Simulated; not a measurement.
# C₂H₇NOSi: a spread of methods and bases, part 2 of 2

Gaussian basis; the settings change from run to run. Earlier steps stand in the parts before.

### Step 7. r2SCAN/def2-SVPD

Set apart from the defaults: coordinates scaled by 1.25, a point charge of 1.00 e beside it, rVV10 dispersion.

in.yaml

```yaml
crystal:
  periodic: [false, false, false]
  atoms:
    - {symbol: N, position_ang: [-1.256589, 1.503013, 0.351815]}
    - {symbol: C, position_ang: [-0.343629, 0.054359, -0.062848]}
    - {symbol: Si, position_ang: [1.991452, 0.338004, -0.184802]}
    - {symbol: C, position_ang: [-1.026977, -1.585892, 0.357160]}
    - {symbol: O, position_ang: [-1.014694, -1.063073, -1.332522]}
    - {symbol: H, position_ang: [-1.088985, 2.428066, -0.493810]}
    - {symbol: H, position_ang: [-2.496326, 1.279400, 0.474587]}
    - {symbol: H, position_ang: [2.751378, -1.264887, -0.725426]}
    - {symbol: H, position_ang: [2.668970, 0.835966, 1.470351]}
    - {symbol: H, position_ang: [2.377049, 1.673614, -1.420303]}
    - {symbol: H, position_ang: [-2.255884, -1.638296, 0.942515]}
    - {symbol: H, position_ang: [-0.209515, -2.629274, 0.665785]}
basis:
  gaussian: {orbitals: def2-SVPD, point_charges: [{charge: 1.00, position_ang: [6.947, -0.938, -0.375]}]}
hamiltonian: {xc: {name: r2SCAN}, dispersion: rvv10}
```

The run is started by

```bash
dft run in.yaml --threads 4 --pin off --events-out ev --progress --plain --max-ram 10444MiB
```

Log, cut to the lines that bear on the results:

```text
Functional definition: r2SCAN+rVV10
  name "r2SCAN+rVV10"
  cite "Furness, Kaplan, Ning, Perdew & Sun, J. Phys. Chem. Lett. 11, 8208 (2020) doi:10.1021/acs.jpclett.0c02405"
  cite "Furness, Kaplan, Ning, Perdew & Sun, J. Phys. Chem. Lett. 11, 9248 (2020) doi:10.1021/acs.jpclett.0c03077"
  cite "Vydrov & Van Voorhis, J. Chem. Phys. 133, 244103 (2010) doi:10.1063/1.3521275"
  cite "Sabatini, Gorni & de Gironcoli, Phys. Rev. B 87, 041108(R) (2013) doi:10.1103/PhysRevB.87.041108"
  cite "Ning et al., Phys. Rev. B 106, 075422 (2022) doi:10.1103/PhysRevB.106.075422"
  parent "r2scan"
[...]
1374 factors; their error is unknown
[...]
mean field -13578.28594288 eV, -498.9928047079 hartree, gradient 9.4e-6 eV, S^2 0.000000; 0 other end points of the search recorded, 0 dependent functions left out
reference -13578.28595895 eV, -498.9928052985 hartree; 24, 24 occupied and 139, 139 virtual orbitals, 1374 factors
Total energy: -13578.28595895 eV, -498.9928052985 hartree
```

Wall time 1.9 s (4 threads of Intel Xeon 6975P-C, shared host).

### Step 8. PBE/aug-cc-pVDZ

Set apart from the defaults: multiplicity 3, restricted open-shell orbitals, atoms shaken by 0.08 Å, D3(BJ) with three-body dispersion.

in.yaml

```yaml
crystal:
  periodic: [false, false, false]
  atoms:
    - {symbol: N, position_ang: [-1.099697, 1.094818, 0.266901]}
    - {symbol: C, position_ang: [-0.266365, 0.102402, -0.017667]}
    - {symbol: Si, position_ang: [1.651870, 0.417326, 0.004031]}
    - {symbol: C, position_ang: [-0.810269, -1.226443, 0.313261]}
    - {symbol: O, position_ang: [-0.762016, -0.943092, -0.982659]}
    - {symbol: H, position_ang: [-0.914292, 2.020549, -0.471870]}
    - {symbol: H, position_ang: [-1.949417, 1.173797, 0.436268]}
    - {symbol: H, position_ang: [2.114312, -1.134911, -0.463993]}
    - {symbol: H, position_ang: [2.190428, 0.584930, 1.257741]}
    - {symbol: H, position_ang: [1.905987, 1.132299, -1.232611]}
    - {symbol: H, position_ang: [-1.812994, -1.284756, 0.696621]}
    - {symbol: H, position_ang: [-0.158996, -2.150740, 0.579297]}
basis:
  gaussian: {orbitals: aug-cc-pVDZ}
magnetization: {spin_polarized: false, initial_magnetization: 2}
hamiltonian: {xc: {name: PBE}, dispersion: d3bjatm}
output: {forces: true}
```

The command is unchanged.

Log, cut to the lines that bear on the results:

```text
Functional definition: PBE
  name "PBE"
  cite "Perdew, Burke & Ernzerhof, Phys. Rev. Lett. 77, 3865 (1996) doi:10.1103/PhysRevLett.77.3865"
  parent pbe
[...]
1646 factors; their error is unknown
[...]
mean field -13583.81703292 eV, -499.1960685178 hartree, gradient 2.5e-5 eV, S^2 2.000000; 8 other end points of the search recorded, 0 dependent functions left out
[...]
reference -13583.81711651 eV, -499.1960715898 hartree; 25, 23 occupied and 157, 159 virtual orbitals, 1646 factors
Total energy: -13584.06468598 eV, -499.2051696000 hartree
Atom 0 at    -1.099697     1.094818     0.266901 Å, force     9.506874     3.032737    -4.893562 eV/Å
Atom 1 at    -0.266365     0.102402    -0.017667 Å, force     2.038275    -1.234489     1.842652 eV/Å
Atom 2 at     1.651870     0.417326     0.004031 Å, force    -1.215416    -2.397552    -2.932911 eV/Å
Atom 3 at    -0.810269    -1.226443     0.313261 Å, force     0.851821    -3.644747     2.596355 eV/Å
Atom 4 at    -0.762016    -0.943092    -0.982659 Å, force    -0.737410     0.956233    -3.893002 eV/Å
Atom 5 at    -0.914292     2.020549    -0.471870 Å, force     0.485269    -0.208482     1.238127 eV/Å
Atom 6 at    -1.949417     1.173797     0.436268 Å, force   -10.873548    -0.350345     2.643429 eV/Å
Atom 7 at     2.114312    -1.134911    -0.463993 Å, force    -0.571907     1.042626     0.533003 eV/Å
Atom 8 at     2.190428     0.584930     1.257741 Å, force     1.164252     0.754919     2.380577 eV/Å
Atom 9 at     1.905987     1.132299    -1.232611 Å, force     0.551720     0.878115    -0.418241 eV/Å
Atom 10 at    -1.812994    -1.284756     0.696621 Å, force    -0.929739    -0.139736     0.763864 eV/Å
Atom 11 at    -0.158996    -2.150740     0.579297 Å, force    -0.270190     1.310721     0.139707 eV/Å
Dipole moment:    -0.183360    -0.578191     0.428656 e Å
```

It took 8 s on 4 threads of Intel Xeon 6975P-C, shared host.

Largest force 11.196 eV/Å, dipole 3.57 D.

### Step 9. CAM-B3LYP/def2-SVPD

This run has density fitting with cc-pVTZ-jkfit, D3(BJ) dispersion.

in.yaml

```yaml
crystal:
  periodic: [false, false, false]
  atoms:
    - {symbol: N, position_ang: [-1.005271, 1.202410, 0.281452]}
    - {symbol: C, position_ang: [-0.274903, 0.043488, -0.050278]}
    - {symbol: Si, position_ang: [1.593161, 0.270403, -0.147842]}
    - {symbol: C, position_ang: [-0.821581, -1.268713, 0.285728]}
    - {symbol: O, position_ang: [-0.811755, -0.850458, -1.066017]}
    - {symbol: H, position_ang: [-0.871188, 1.942453, -0.395048]}
    - {symbol: H, position_ang: [-1.997061, 1.023520, 0.379669]}
    - {symbol: H, position_ang: [2.201102, -1.011909, -0.580341]}
    - {symbol: H, position_ang: [2.135176, 0.668773, 1.176281]}
    - {symbol: H, position_ang: [1.901639, 1.338891, -1.136243]}
    - {symbol: H, position_ang: [-1.804707, -1.310637, 0.754012]}
    - {symbol: H, position_ang: [-0.167612, -2.103420, 0.532628]}
basis:
  gaussian: {orbitals: def2-SVPD, fitting: {mean_field: cc-pVTZ-jkfit}}
hamiltonian: {xc: {name: CAM-B3LYP}, dispersion: d3bj}
output: {forces: true}
```

Launched as before.

Log, cut to the lines that bear on the results:

```text
Functional definition: CAM-B3LYP
  name "CAM-B3LYP"
  cite "Yanai, Tew & Handy, Chem. Phys. Lett. 393, 51 (2004) doi:10.1016/j.cplett.2004.06.011"
  cite "Iikura, Tsuneda, Yanai & Hirao, J. Chem. Phys. 115, 3540 (2001) doi:10.1063/1.1383587"
  cite "Becke, Phys. Rev. A 38, 3098 (1988) doi:10.1103/PhysRevA.38.3098"
  cite "Lee, Yang & Parr, Phys. Rev. B 37, 785 (1988) doi:10.1103/PhysRevB.37.785"
  cite "Vosko, Wilk & Nusair, Can. J. Phys. 58, 1200 (1980) doi:10.1139/p80-159"
[...]
  # Exact exchange under (alpha + beta erf(omega r))/r, Becke's under what is left of 1/r.
[...]
647 factors; integrals over basis functions are off by at most 1.8e-1 eV
647 factors; integrals over basis functions are off by at most 2.1e-4 eV
[...]
mean field -13592.58208055 eV, -499.5181780770 hartree, gradient 3.4e-5 eV, S^2 0.000000; 0 other end points of the search recorded, 0 dependent functions left out
[...]
Atom 2 at     1.593161     0.270403    -0.147842 Å, force     0.184707     0.030492    -0.043842 eV/Å
Atom 3 at    -0.821581    -1.268713     0.285728 Å, force    -0.023278     0.007282    -0.034577 eV/Å
Atom 4 at    -0.811755    -0.850458    -1.066017 Å, force    -0.027831     0.071600     0.004570 eV/Å
Atom 5 at    -0.871188     1.942453    -0.395048 Å, force     0.022927     0.184259    -0.062866 eV/Å
Atom 6 at    -1.997061     1.023520     0.379669 Å, force    -0.142485     0.027530     0.064840 eV/Å
Atom 7 at     2.201102    -1.011909    -0.580341 Å, force     0.000990    -0.013041    -0.003405 eV/Å
Atom 8 at     2.135176     0.668773     1.176281 Å, force    -0.011679     0.001819     0.021349 eV/Å
Atom 9 at     1.901639     1.338891    -1.136243 Å, force    -0.008618     0.010945    -0.010534 eV/Å
Atom 10 at    -1.804707    -1.310637     0.754012 Å, force    -0.190271    -0.013495     0.070057 eV/Å
Atom 11 at    -0.167612    -2.103420     0.532628 Å, force     0.125431    -0.176916     0.030167 eV/Å
Dipole moment:    -0.105492     0.077396     0.214708 e Å
```

Run time: 1.2 s. Hardware: 4 threads of Intel Xeon 6975P-C, shared host.

Largest force 0.219 eV/Å, dipole 1.21 D.

### Step 10. B97/def2-TZVPP

This run has charge +1, multiplicity 2, atoms shaken by 0.15 Å.

in.yaml

```yaml
crystal:
  periodic: [false, false, false]
  atoms:
    - {symbol: N, position_ang: [-0.948429, 1.084998, 0.084275]}
    - {symbol: C, position_ang: [-0.356285, -0.177620, -0.071955]}
    - {symbol: Si, position_ang: [1.657141, 0.361262, -0.137248]}
    - {symbol: C, position_ang: [-0.598254, -1.404769, 0.366005]}
    - {symbol: O, position_ang: [-0.797523, -0.579273, -0.904388]}
    - {symbol: H, position_ang: [-1.117508, 1.913598, -0.427005]}
    - {symbol: H, position_ang: [-2.077525, 1.052047, 0.168878]}
    - {symbol: H, position_ang: [2.048281, -1.091011, -0.619880]}
    - {symbol: H, position_ang: [2.056835, 0.391222, 1.011239]}
    - {symbol: H, position_ang: [1.943239, 1.404257, -0.924430]}
    - {symbol: H, position_ang: [-1.744261, -1.323555, 0.543155]}
    - {symbol: H, position_ang: [-0.107975, -2.287141, 0.435513]}
basis:
  gaussian: {orbitals: def2-TZVPP}
total_charge: 1
magnetization: {spin_polarized: true, initial_magnetization: 1}
hamiltonian: {xc: {name: B97}}
```

The command is unchanged.

Log, cut to the lines that bear on the results:

```text
Functional definition: B97
  name "B97"
  cite "Becke, J. Chem. Phys. 107, 8554 (1997) doi:10.1063/1.475007"
[...]
      + integral(e_c_pw_opposite_spin*poly(b97_u_opposite, cos0, cos1, cos2))
1370 factors; their error is unknown
[...]
mean field -13582.92362066 eV, -499.1632362230 hartree, gradient 2.3e-5 eV, S^2 0.753741; 2 other end points of the search recorded, 0 dependent functions left out
reference -13582.92364939 eV, -499.1632372789 hartree; 24, 23 occupied and 240, 241 virtual orbitals, 1370 factors
Total energy: -13582.92364939 eV, -499.1632372789 hartree
```

It took 7.5 s on 4 threads of Intel Xeon 6975P-C, shared host; peak memory 1 GiB.

⟨S²⟩ 0.754.

### Step 11. All runs side by side

| level | charge | multiplicity | geometry | functions | energy (eV) | time |
| --- | --- | --- | --- | --- | --- | --- |
| HF/def2-SVPD | 0 | 1 | shaken | 163 | -13541.164 | 3.6 s |
| PBE-QIDH/6-31G* | 0 | 1 | shaken, point charge | 93 | -13584.838 | 2.7 s |
| wB97/def2-TZVP | 0 | 1 | scaled | 203 | -13600.061 | 2.4 s |
| B97M-V/ANO-RCC-VTZP | 0 | 1 | relaxed | 252 | -13620.871 | 7 s |
| PBEsol/pcseg-2 | 0 | 1 | relaxed | 252 | -13556.805 | 0.95 s |
| r2SCAN/def2-SVPD | 0 | 1 | scaled, point charge | 163 | -13578.286 | 1.9 s |
| PBE/aug-cc-pVDZ | 0 | 3 | shaken | 182 | -13584.065 | 8 s |
| CAM-B3LYP/def2-SVPD | 0 | 1 | relaxed | 163 | -13592.777 | 1.2 s |
| B97/def2-TZVPP | 1 | 2 | shaken | 264 | -13582.924 | 7.5 s |

### Step 12. Results

What follows sums up all 2 parts.

```
                                         quantity                   value
                                             runs                       9
                                         quickest  PBEsol/pcseg-2, 0.95 s
                                          slowest    PBE/aug-cc-pVDZ, 8 s
spread of total energies, same state and geometry                 64.1 eV
                  dipole, same state and geometry          1.21 to 1.26 D
```

**Reading.** Run time spans a factor of 8, from PBEsol/pcseg-2 to PBE/aug-cc-pVDZ. The jobs differ in tasks and options as well as level. Total energies at one charge and spin differ by 64 eV between levels, so only differences within one level mean anything. Some of these runs are scalar-relativistic and others not, which shifts the totals of all-electron atoms past neon by several eV an atom and more; core potentials, where a basis has them, take the core out of the total altogether. At the PBE0-D4/def2-TZVP geometry and in the same state, the sound runs without point charges leave forces up to 0.28 eV/Å (B97M-V/ANO-RCC-VTZP), against 17.1 eV/Å where the atoms were moved.
